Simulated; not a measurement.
# CH₅ClMoN₂: one molecule under many settings

How do the results and run time of CH₅ClMoN₂ respond when the settings are drawn wide?

The runs use an electronic-structure code, Gaussian basis; the settings change from run to run.

## (1) The geometry

The geometry comes from an earlier relaxation with PBE0-D4 in a triple-zeta def2 set; it is a stationary point, not always the lowest conformer. Mo takes a core potential in def2 sets; no spin-orbit term is included.

SMILES `[CH3][Mo](=[NH])(=[NH])[Cl]`, 10 atoms, charge 0, spin multiplicity 1.

Atoms are counted from 1 here; the program's logs count them from 0.

Bond lengths: C1–Mo2 2.101 Å, C1–H6 1.090 Å, C1–H7 1.094 Å, C1–H8 1.094 Å, Mo2–N3 1.718 Å, Mo2–N4 1.718 Å, Mo2–Cl5 2.283 Å, N3–H9 1.012 Å, N4–H10 1.012 Å. Angles: Mo2–C1–H6 113.1°, Mo2–C1–H7 107.5°, Mo2–C1–H8 107.5°, H6–C1–H7 109.2°, H6–C1–H8 109.2°, H7–C1–H8 110.2°, C1–Mo2–N3 103.6°, C1–Mo2–N4 103.6°, C1–Mo2–Cl5 113.2°, N3–Mo2–N4 110.4°, N3–Mo2–Cl5 112.6°, N4–Mo2–Cl5 112.6°, Mo2–N3–H9 153.0°, Mo2–N4–H10 153.0°.

## (2) B97/ANO-RCC-VTZP

This run has unrestricted orbitals, atoms shaken by 0.15 Å, relativity set to scalar.

File in.yaml:

```yaml
crystal:
  periodic: [false, false, false]
  atoms:
    - {symbol: C, position_ang: [-1.506008, -0.591730, -0.547835]}
    - {symbol: Mo, position_ang: [0.545187, 0.610189, 0.415003]}
    - {symbol: N, position_ang: [0.872131, -0.020718, 1.784079]}
    - {symbol: N, position_ang: [1.413750, 0.077500, -0.841823]}
    - {symbol: Cl, position_ang: [0.213627, 2.993873, 0.440474]}
    - {symbol: H, position_ang: [-1.226196, -1.624215, -0.447487]}
    - {symbol: H, position_ang: [-2.305248, -0.362352, 0.225613]}
    - {symbol: H, position_ang: [-1.611157, 0.049746, -1.519984]}
    - {symbol: H, position_ang: [1.542152, -0.739365, 2.259607]}
    - {symbol: H, position_ang: [2.558316, -0.619684, -1.247412]}
basis:
  gaussian: {orbitals: ANO-RCC-VTZP}
magnetization: {spin_polarized: true, initial_magnetization: 0}
hamiltonian: {xc: {name: B97}, pseudopotentials: {relativity: scalar}}
output: {forces: true}
```

On the command line:

```sh
dft run in.yaml --threads 4 --pin off --events-out ev --progress --plain --max-ram 10444MiB
```

Standard output, cut to the lines that bear on the results:

```text
Functional definition: B97
  name "B97"
  cite "Becke, J. Chem. Phys. 107, 8554 (1997) doi:10.1063/1.475007"
[...]
      + integral(e_c_pw_opposite_spin*poly(b97_u_opposite, cos0, cos1, cos2))
2039 factors; their error is unknown
[...]
mean field -126818.56752279 eV, -4660.4963957500 hartree, gradient 2.7e-5 eV, S^2 0.000000; 0 other end points of the search recorded, 0 dependent functions left out
[...]
reference -126818.56757025 eV, -4660.4963974943 hartree; 42, 42 occupied and 220, 220 virtual orbitals, 2039 factors
Total energy: -126818.56757025 eV, -4660.4963974943 hartree
Relativity: scalar
Atom 0 at    -1.506008    -0.591730    -0.547835 Å, force     0.375824     3.313917     1.503544 eV/Å
Atom 1 at     0.545187     0.610189     0.415003 Å, force   -10.512408     8.973738    -8.616019 eV/Å
Atom 2 at     0.872131    -0.020718     1.784079 Å, force     5.584709    -8.209362    12.417119 eV/Å
Atom 3 at     1.413750     0.077500    -0.841823 Å, force     9.403261    -5.241030    -5.794527 eV/Å
Atom 4 at     0.213627     2.993873     0.440474 Å, force     0.252311    -0.838760     0.089173 eV/Å
Atom 5 at    -1.226196    -1.624215    -0.447487 Å, force     0.086330    -0.344799    -0.916807 eV/Å
Atom 6 at    -2.305248    -0.362352     0.225613 Å, force     0.773671    -0.131715    -1.139700 eV/Å
Atom 7 at    -1.611157     0.049746    -1.519984 Å, force     0.207698    -1.894131     1.670225 eV/Å
Atom 8 at     1.542152    -0.739365     2.259607 Å, force    -1.642816     1.746313    -0.569593 eV/Å
Atom 9 at     2.558316    -0.619684    -1.247412 Å, force    -4.528581     2.625828     1.356584 eV/Å
Dipole moment:     0.515886    -0.831891     0.128991 e Å
```

Run time: 20 s. Hardware: 4 threads of Intel Xeon 6975P-C, shared host; peak memory 1.8 GiB.

Largest force 16.287 eV/Å, dipole 4.74 D, ⟨S²⟩ 0.000.

## (3) wB97/def2-TZVP

This run has charge -1, multiplicity 2, high accuracy.

File in.yaml:

```yaml
crystal:
  periodic: [false, false, false]
  atoms:
    - {symbol: C, position_ang: [-1.361843, -0.503471, -0.438217]}
    - {symbol: Mo, position_ang: [0.356367, 0.553741, 0.146917]}
    - {symbol: N, position_ang: [0.745136, -0.121046, 1.678517]}
    - {symbol: N, position_ang: [1.529852, 0.099188, -1.022921]}
    - {symbol: Cl, position_ang: [0.035198, 2.812295, 0.237757]}
    - {symbol: H, position_ang: [-1.207607, -1.581363, -0.480053]}
    - {symbol: H, position_ang: [-2.148996, -0.280653, 0.288439]}
    - {symbol: H, position_ang: [-1.649252, -0.142398, -1.430312]}
    - {symbol: H, position_ang: [1.365371, -0.591847, 2.324651]}
    - {symbol: H, position_ang: [2.418772, -0.295647, -1.301779]}
basis:
  gaussian: {orbitals: def2-TZVP}
total_charge: -1
magnetization: {spin_polarized: true, initial_magnetization: 1}
hamiltonian: {xc: {name: wB97}}
accuracy: high
```

Launched as before.

Standard output, cut to the lines that bear on the results:

```text
Functional definition: wB97
  name "wB97"
  cite "Chai & Head-Gordon, J. Chem. Phys. 128, 084106 (2008) doi:10.1063/1.2834918"
  cite "Becke, J. Chem. Phys. 107, 8554 (1997) doi:10.1063/1.475007"
[...]
  # The coefficients of nought are those of the uniform gas.
[...]
      + integral(e_c_pw_opposite_spin*poly(b97_u_opposite, 1, cos1, cos2, cos3, cos4))
3600 factors; integrals over basis functions are off by at most 4.3e-9 eV
768 factors; integrals over basis functions are off by at most 6.9e-9 eV
[...]
mean field -18480.67153244 eV, -679.1521521682 hartree, gradient 7.9e-8 eV, S^2 0.754027; 4 other end points of the search recorded, 0 dependent functions left out
reference -18480.67153072 eV, -679.1521521048 hartree; 29, 28 occupied and 171, 172 virtual orbitals, 3600 factors
Total energy: -18480.67153072 eV, -679.1521521048 hartree
```

It took 30 s on 4 threads of Intel Xeon 6975P-C, shared host; peak memory 2.1 GiB.

⟨S²⟩ 0.754.

## (4) revPBE0/def2-TZVPD

Set apart from the defaults: charge +1, multiplicity 2, restricted open-shell orbitals, D3(BJ) dispersion, the search for lower states set to full.

in.yaml, as its differences from that of step 3:

```diff
@@ -14,6 +14,7 @@
 basis:
-  gaussian: {orbitals: def2-TZVP}
-total_charge: -1
-magnetization: {spin_polarized: true, initial_magnetization: 1}
-hamiltonian: {xc: {name: wB97}}
-accuracy: high
+  gaussian: {orbitals: def2-TZVPD}
+total_charge: 1
+magnetization: {spin_polarized: false, initial_magnetization: 1}
+hamiltonian: {xc: {name: revPBE0}, dispersion: d3bj}
+scf: {lower_state_search: full}
+output: {forces: true}
```

The command is unchanged.

Standard output, cut to the lines that bear on the results:

```text
Functional definition: revPBE0
  name "revPBE0"
  cite "Zhang & Yang, Phys. Rev. Lett. 80, 890 (1998) doi:10.1103/PhysRevLett.80.890"
  cite "Adamo & Barone, J. Chem. Phys. 110, 6158 (1999) doi:10.1063/1.478522"
  cite "Perdew, Burke & Ernzerhof, Phys. Rev. Lett. 77, 3865 (1996) doi:10.1103/PhysRevLett.77.3865"
[...]
1473 factors; their error is unknown
[...]
mean field -18468.06824728 eV, -678.6889899811 hartree, gradient 5.8e-6 eV, S^2 0.750000; 20 other end points of the search recorded, 0 dependent functions left out
[...]
reference -18468.06829898 eV, -678.6889918811 hartree; 28, 27 occupied and 214, 215 virtual orbitals, 1473 factors
Total energy: -18468.66578459 eV, -678.7109490723 hartree
Atom 0 at    -1.361843    -0.503471    -0.438217 Å, force     0.015919     0.157309     0.097901 eV/Å
Atom 1 at     0.356367     0.553741     0.146917 Å, force    -2.340624     2.991624    -3.870832 eV/Å
Atom 2 at     0.745136    -0.121046     1.678517 Å, force     1.437481    -2.009430     1.983250 eV/Å
Atom 3 at     1.529852     0.099188    -1.022921 Å, force     0.106797    -0.385613     1.842526 eV/Å
Atom 4 at     0.035198     2.812295     0.237757 Å, force     0.169774    -0.991020    -0.057648 eV/Å
Atom 5 at    -1.207607    -1.581363    -0.480053 Å, force     0.182722    -0.075740     0.050689 eV/Å
Atom 6 at    -2.148996    -0.280653     0.288439 Å, force     0.028962     0.069066     0.078434 eV/Å
Atom 7 at    -1.649252    -0.142398    -1.430312 Å, force     0.121805     0.136406    -0.058097 eV/Å
Atom 8 at     1.365371    -0.591847     2.324651 Å, force     0.107617     0.119544     0.682250 eV/Å
Atom 9 at     2.418772    -0.295647    -1.301779 Å, force     0.169548    -0.012146    -0.748473 eV/Å
Dipole moment:     0.310968    -0.681233     0.174675 e Å
```

Wall time 64 s (4 threads of Intel Xeon 6975P-C, shared host); peak memory 1.4 GiB.

Largest force 5.423 eV/Å.

## (5) B97/def2-mTZVP

Options: charge +1, multiplicity 2, coordinates scaled by 0.92, a point charge of 1.00 e beside it, high accuracy.

File in.yaml:

```yaml
crystal:
  periodic: [false, false, false]
  atoms:
    - {symbol: C, position_ang: [-1.252895, -0.463193, -0.403160]}
    - {symbol: Mo, position_ang: [0.327858, 0.509442, 0.135164]}
    - {symbol: N, position_ang: [0.685526, -0.111363, 1.544236]}
    - {symbol: N, position_ang: [1.407464, 0.091253, -0.941088]}
    - {symbol: Cl, position_ang: [0.032382, 2.587311, 0.218736]}
    - {symbol: H, position_ang: [-1.110999, -1.454854, -0.441648]}
    - {symbol: H, position_ang: [-1.977076, -0.258201, 0.265364]}
    - {symbol: H, position_ang: [-1.517312, -0.131006, -1.315887]}
    - {symbol: H, position_ang: [1.256141, -0.544499, 2.138679]}
    - {symbol: H, position_ang: [2.225270, -0.271995, -1.197637]}
basis:
  gaussian: {orbitals: def2-mTZVP, point_charges: [{charge: 1.00, position_ang: [5.924, -0.559, -0.190]}]}
total_charge: 1
magnetization: {spin_polarized: true, initial_magnetization: 1}
hamiltonian: {xc: {name: B97}}
accuracy: high
output: {forces: true}
```

Same command.

Standard output, cut to the lines that bear on the results:

```text
Functional definition: B97
  name "B97"
  cite "Becke, J. Chem. Phys. 107, 8554 (1997) doi:10.1063/1.475007"
[...]
      + integral(e_c_pw_opposite_spin*poly(b97_u_opposite, cos0, cos1, cos2))
2553 factors; integrals over basis functions are off by at most 3.9e-9 eV
[...]
mean field -18461.74340709 eV, -678.4565563913 hartree, gradient 1.7e-8 eV, S^2 0.765322; 7 other end points of the search recorded, 0 dependent functions left out
[...]
reference -18461.74341074 eV, -678.4565565257 hartree; 28, 27 occupied and 99, 100 virtual orbitals, 2553 factors
Total energy: -18461.74341074 eV, -678.4565565257 hartree
Atom 0 at    -1.252895    -0.463193    -0.403160 Å, force    -1.147331    -0.161477    -0.244197 eV/Å
Atom 1 at     0.327858     0.509442     0.135164 Å, force    -9.091659     6.067587    -3.924182 eV/Å
Atom 2 at     0.685526    -0.111363     1.544236 Å, force     0.947306    -3.115113     8.466041 eV/Å
Atom 3 at     1.407464     0.091253    -0.941088 Å, force     4.755124    -1.113074    -5.089209 eV/Å
Atom 4 at     0.032382     2.587311     0.218736 Å, force    -0.467106     4.571456     0.194277 eV/Å
Atom 5 at    -1.110999    -1.454854    -0.441648 Å, force     0.940593    -3.984247    -0.012598 eV/Å
Atom 6 at    -1.977076    -0.258201     0.265364 Å, force    -2.710255     0.825054     2.589599 eV/Å
Atom 7 at    -1.517312    -0.131006    -1.315887 Å, force    -0.862237     1.424638    -3.508596 eV/Å
Atom 8 at     1.256141    -0.544499     2.138679 Å, force     3.041848    -2.405945     3.793931 eV/Å
Atom 9 at     2.225270    -0.271995    -1.197637 Å, force     4.137861    -2.074050    -2.257777 eV/Å
Dipole moment:    -0.054819    -0.587115     0.126862 e Å
```

Run time: 33 s. Hardware: 4 threads of Intel Xeon 6975P-C, shared host; peak memory 1.5 GiB.

Largest force 11.613 eV/Å, ⟨S²⟩ 0.765.

## (6) wB97X-V/def2-TZVP

Set apart from the defaults: atoms shaken by 0.15 Å.

File in.yaml:

```yaml
crystal:
  periodic: [false, false, false]
  atoms:
    - {symbol: C, position_ang: [-1.512092, -0.369162, -0.574650]}
    - {symbol: Mo, position_ang: [0.423850, 0.537614, 0.506790]}
    - {symbol: N, position_ang: [1.135239, -0.123620, 1.750931]}
    - {symbol: N, position_ang: [1.448090, 0.007401, -0.912489]}
    - {symbol: Cl, position_ang: [-0.210574, 2.604193, 0.239548]}
    - {symbol: H, position_ang: [-1.403023, -1.562734, -0.483815]}
    - {symbol: H, position_ang: [-2.005109, -0.114321, 0.377689]}
    - {symbol: H, position_ang: [-1.709719, -0.400984, -1.503041]}
    - {symbol: H, position_ang: [1.501397, -0.427574, 2.360200]}
    - {symbol: H, position_ang: [2.472779, -0.156198, -1.015816]}
basis:
  gaussian: {orbitals: def2-TZVP}
hamiltonian: {xc: {name: wB97X-V}}
```

The command is unchanged.

Standard output, cut to the lines that bear on the results:

```text
Functional definition: wB97X-V
  name "wB97X-V"
  cite "Mardirossian & Head-Gordon, Phys. Chem. Chem. Phys. 16, 9904 (2014) doi:10.1039/C3CP54374A"
  cite "Becke, J. Chem. Phys. 107, 8554 (1997) doi:10.1063/1.475007"
  cite "Vydrov & Van Voorhis, J. Chem. Phys. 133, 244103 (2010) doi:10.1063/1.3521275"
[...]
      + integral(e_c_pw_opposite_spin*poly(b97_u_opposite, cos0, cos1)) + vv10(b, c)
1313 factors; their error is unknown
323 factors; integrals over basis functions are off by at most 1.4e-5 eV
[...]
mean field -18470.95879300 eV, -678.7952155774 hartree, gradient 6.1e-5 eV, S^2 0.000000; 0 other end points of the search recorded, 0 dependent functions left out
reference -18470.95879004 eV, -678.7952154683 hartree; 28, 28 occupied and 172, 172 virtual orbitals, 1313 factors
Total energy: -18470.95879004 eV, -678.7952154683 hartree
```

Run time: 3.9 s. Hardware: 4 threads of Intel Xeon 6975P-C, shared host; peak memory 0.56 GiB.

## (7) RPA/cc-pVTZ-DK

Set apart from the defaults: relativity set to scalar.

File in.yaml:

```yaml
crystal:
  periodic: [false, false, false]
  atoms:
    - {symbol: C, position_ang: [-1.361843, -0.503471, -0.438217]}
    - {symbol: Mo, position_ang: [0.356367, 0.553741, 0.146917]}
    - {symbol: N, position_ang: [0.745136, -0.121046, 1.678517]}
    - {symbol: N, position_ang: [1.529852, 0.099188, -1.022921]}
    - {symbol: Cl, position_ang: [0.035198, 2.812295, 0.237757]}
    - {symbol: H, position_ang: [-1.207607, -1.581363, -0.480053]}
    - {symbol: H, position_ang: [-2.148996, -0.280653, 0.288439]}
    - {symbol: H, position_ang: [-1.649252, -0.142398, -1.430312]}
    - {symbol: H, position_ang: [1.365371, -0.591847, 2.324651]}
    - {symbol: H, position_ang: [2.418772, -0.295647, -1.301779]}
basis:
  gaussian: {orbitals: cc-pVTZ-DK}
hamiltonian: {xc: {name: PBE}, pseudopotentials: {relativity: scalar}}
correlation: {method: rpa}
```

Same command.

Standard output, cut to the lines that bear on the results:

```text
Functional definition: PBE
  name "PBE"
  cite "Perdew, Burke & Ernzerhof, Phys. Rev. Lett. 77, 3865 (1996) doi:10.1103/PhysRevLett.77.3865"
  parent pbe
[...]
1679 factors; integrals over basis functions are off by at most 1.1e-3 eV
[...]
mean field -126810.03508574 eV, -4660.1828344719 hartree, gradient 8.0e-6 eV, S^2 0.000000; 2 other end points of the search recorded, 0 dependent functions left out
22 core orbitals not correlated: weight in the atoms' cores, before any rotation towards them, 1.000 or more for the frozen orbitals, at most 0.000 for the correlated occupied ones
reference -126717.34465268 eV, -4656.7765238848 hartree; 20, 20 occupied and 229, 229 virtual orbitals, 1679 factors
Total energy: -126773.40111626 eV, -4658.8365609249 hartree
Relativity: scalar
```

Wall time 7 s (4 threads of Intel Xeon 6975P-C, shared host); peak memory 0.92 GiB.

## (8) RPBE/def2-TZVPP

in.yaml, as its differences from that of step 7:

```diff
@@ -14,4 +14,4 @@
 basis:
-  gaussian: {orbitals: cc-pVTZ-DK}
-hamiltonian: {xc: {name: PBE}, pseudopotentials: {relativity: scalar}}
-correlation: {method: rpa}
+  gaussian: {orbitals: def2-TZVPP}
+hamiltonian: {xc: {name: RPBE}}
+output: {forces: true}
```

Launched as before.

Standard output, cut to the lines that bear on the results:

```text
Functional definition: RPBE
  name "RPBE"
  cite "Hammer, Hansen & Nørskov, Phys. Rev. B 59, 7413 (1999) doi:10.1103/PhysRevB.59.7413"
  cite "Perdew, Burke & Ernzerhof, Phys. Rev. Lett. 77, 3865 (1996) doi:10.1103/PhysRevLett.77.3865"
[...]
1378 factors; their error is unknown
[...]
mean field -18483.14509283 eV, -679.2430538359 hartree, gradient 1.8e-5 eV, S^2 0.000000; 0 other end points of the search recorded, 0 dependent functions left out
[...]
reference -18483.14516470 eV, -679.2430564769 hartree; 28, 28 occupied and 233, 233 virtual orbitals, 1378 factors
Total energy: -18483.14516470 eV, -679.2430564769 hartree
Atom 0 at    -1.361843    -0.503471    -0.438217 Å, force    -0.141290    -0.098197    -0.048919 eV/Å
Atom 1 at     0.356367     0.553741     0.146917 Å, force    -0.699694     0.600145    -0.154451 eV/Å
Atom 2 at     0.745136    -0.121046     1.678517 Å, force     0.036256    -0.323023     0.890405 eV/Å
Atom 3 at     1.529852     0.099188    -1.022921 Å, force     0.518954    -0.187493    -0.770736 eV/Å
Atom 4 at     0.035198     2.812295     0.237757 Å, force    -0.052935     0.491759     0.024709 eV/Å
Atom 5 at    -1.207607    -1.581363    -0.480053 Å, force     0.003138    -0.262982    -0.020285 eV/Å
Atom 6 at    -2.148996    -0.280653     0.288439 Å, force    -0.195413     0.033863     0.154983 eV/Å
Atom 7 at    -1.649252    -0.142398    -1.430312 Å, force    -0.083971     0.065105    -0.228413 eV/Å
Atom 8 at     1.365371    -0.591847     2.324651 Å, force     0.255431    -0.174175     0.256101 eV/Å
Atom 9 at     2.418772    -0.295647    -1.301779 Å, force     0.359524    -0.145001    -0.103395 eV/Å
Dipole moment:     0.228434    -0.488202     0.026390 e Å
```

Run time: 1.7 s. Hardware: 4 threads of Intel Xeon 6975P-C, shared host; peak memory 0.37 GiB.

Largest force 0.948 eV/Å, dipole 2.59 D.

## (9) rPW86-PBE/def2-SVP

Set apart from the defaults: multiplicity 3, density fitting with def2-universal-jkfit.

in.yaml, as its differences from that of step 8:

```diff
@@ -14,4 +14,5 @@
 basis:
-  gaussian: {orbitals: def2-TZVPP}
-hamiltonian: {xc: {name: RPBE}}
+  gaussian: {orbitals: def2-SVP, fitting: {mean_field: def2-universal-jkfit}}
+magnetization: {spin_polarized: true, initial_magnetization: 2}
+hamiltonian: {xc: {name: rPW86-PBE}}
 output: {forces: true}
```

The command is unchanged.

Standard output, cut to the lines that bear on the results:

```text
Functional definition: rPW86-PBE
  name "rPW86-PBE"
  cite "Murray, Lee & Langreth, J. Chem. Theory Comput. 5, 2754 (2009) doi:10.1021/ct900365q"
  cite "Perdew, Burke & Ernzerhof, Phys. Rev. Lett. 77, 3865 (1996) doi:10.1103/PhysRevLett.77.3865"
  parent pbe
[...]
702 factors; integrals over basis functions are off by at most 2.3e-1 eV
[...]
mean field -18491.73093255 eV, -679.5585776258 hartree, gradient 1.1e-9 eV, S^2 2.007653; 10 other end points of the search recorded, 0 dependent functions left out
[...]
reference -18491.73109793 eV, -679.5585837033 hartree; 29, 27 occupied and 87, 89 virtual orbitals, 702 factors
Total energy: -18491.73109793 eV, -679.5585837033 hartree
Atom 0 at    -1.361843    -0.503471    -0.438217 Å, force    -0.027984     0.145804    -0.011367 eV/Å
Atom 1 at     0.356367     0.553741     0.146917 Å, force    -3.860965     2.878161    -0.860565 eV/Å
Atom 2 at     0.745136    -0.121046     1.678517 Å, force     1.327570    -2.252146     3.351935 eV/Å
Atom 3 at     1.529852     0.099188    -1.022921 Å, force     2.992481    -1.805784    -2.453451 eV/Å
Atom 4 at     0.035198     2.812295     0.237757 Å, force    -0.353024     1.401283     0.014043 eV/Å
Atom 5 at    -1.207607    -1.581363    -0.480053 Å, force     0.050465    -0.634043    -0.039187 eV/Å
Atom 6 at    -2.148996    -0.280653     0.288439 Å, force    -0.455227     0.096754     0.209660 eV/Å
Atom 7 at    -1.649252    -0.142398    -1.430312 Å, force    -0.285897     0.136151    -0.401014 eV/Å
Atom 8 at     1.365371    -0.591847     2.324651 Å, force     0.064575    -0.054253     0.904324 eV/Å
Atom 9 at     2.418772    -0.295647    -1.301779 Å, force     0.548008     0.088072    -0.714377 eV/Å
Dipole moment:     0.428584    -0.415570     0.090492 e Å
```

It took 30 s on 4 threads of Intel Xeon 6975P-C, shared host; peak memory 0.41 GiB.

Largest force 4.892 eV/Å, dipole 2.90 D, ⟨S²⟩ 2.008.

## (10) All runs side by side

```tsv
level	charge	multiplicity	geometry	functions	energy (eV)	time
B97/ANO-RCC-VTZP	0	1	shaken	262	-126818.568	20 s
wB97/def2-TZVP	-1	2	relaxed	200	-18480.672	30 s
revPBE0/def2-TZVPD	1	2	relaxed	242	-18468.666	64 s
B97/def2-mTZVP	1	2	scaled, point charge	127	-18461.743	33 s
wB97X-V/def2-TZVP	0	1	shaken	200	-18470.959	3.9 s
RPA/cc-pVTZ-DK	0	1	relaxed	271	-126773.401	7 s
RPBE/def2-TZVPP	0	1	relaxed	261	-18483.145	1.7 s
rPW86-PBE/def2-SVP	0	3	relaxed	116	-18491.731	30 s
```

## (11) Summary of results

| quantity | value |
| --- | --- |
| runs | 8 |
| quickest | RPBE/def2-TZVPP, 1.7 s |
| slowest | revPBE0/def2-TZVPD, 64 s |
| spread of total energies, same state and geometry | 108290.3 eV |

**Reading.** revPBE0/def2-TZVPD took 38 times as long as RPBE/def2-TZVPP. The jobs differ in tasks and options as well as level. Total energies at one charge and spin differ by 108290 eV between levels, so only differences within one level mean anything. Some of these runs are scalar-relativistic and others not, which shifts the totals of all-electron atoms past neon by eV; core potentials, where a basis has them, take the core out of the total altogether. At the PBE0-D4/def2-TZVP geometry and in the same state, runs without warnings or point charges leave forces up to 0.95 eV/Å (RPBE/def2-TZVPP), against 16.3 eV/Å where the atoms were moved.
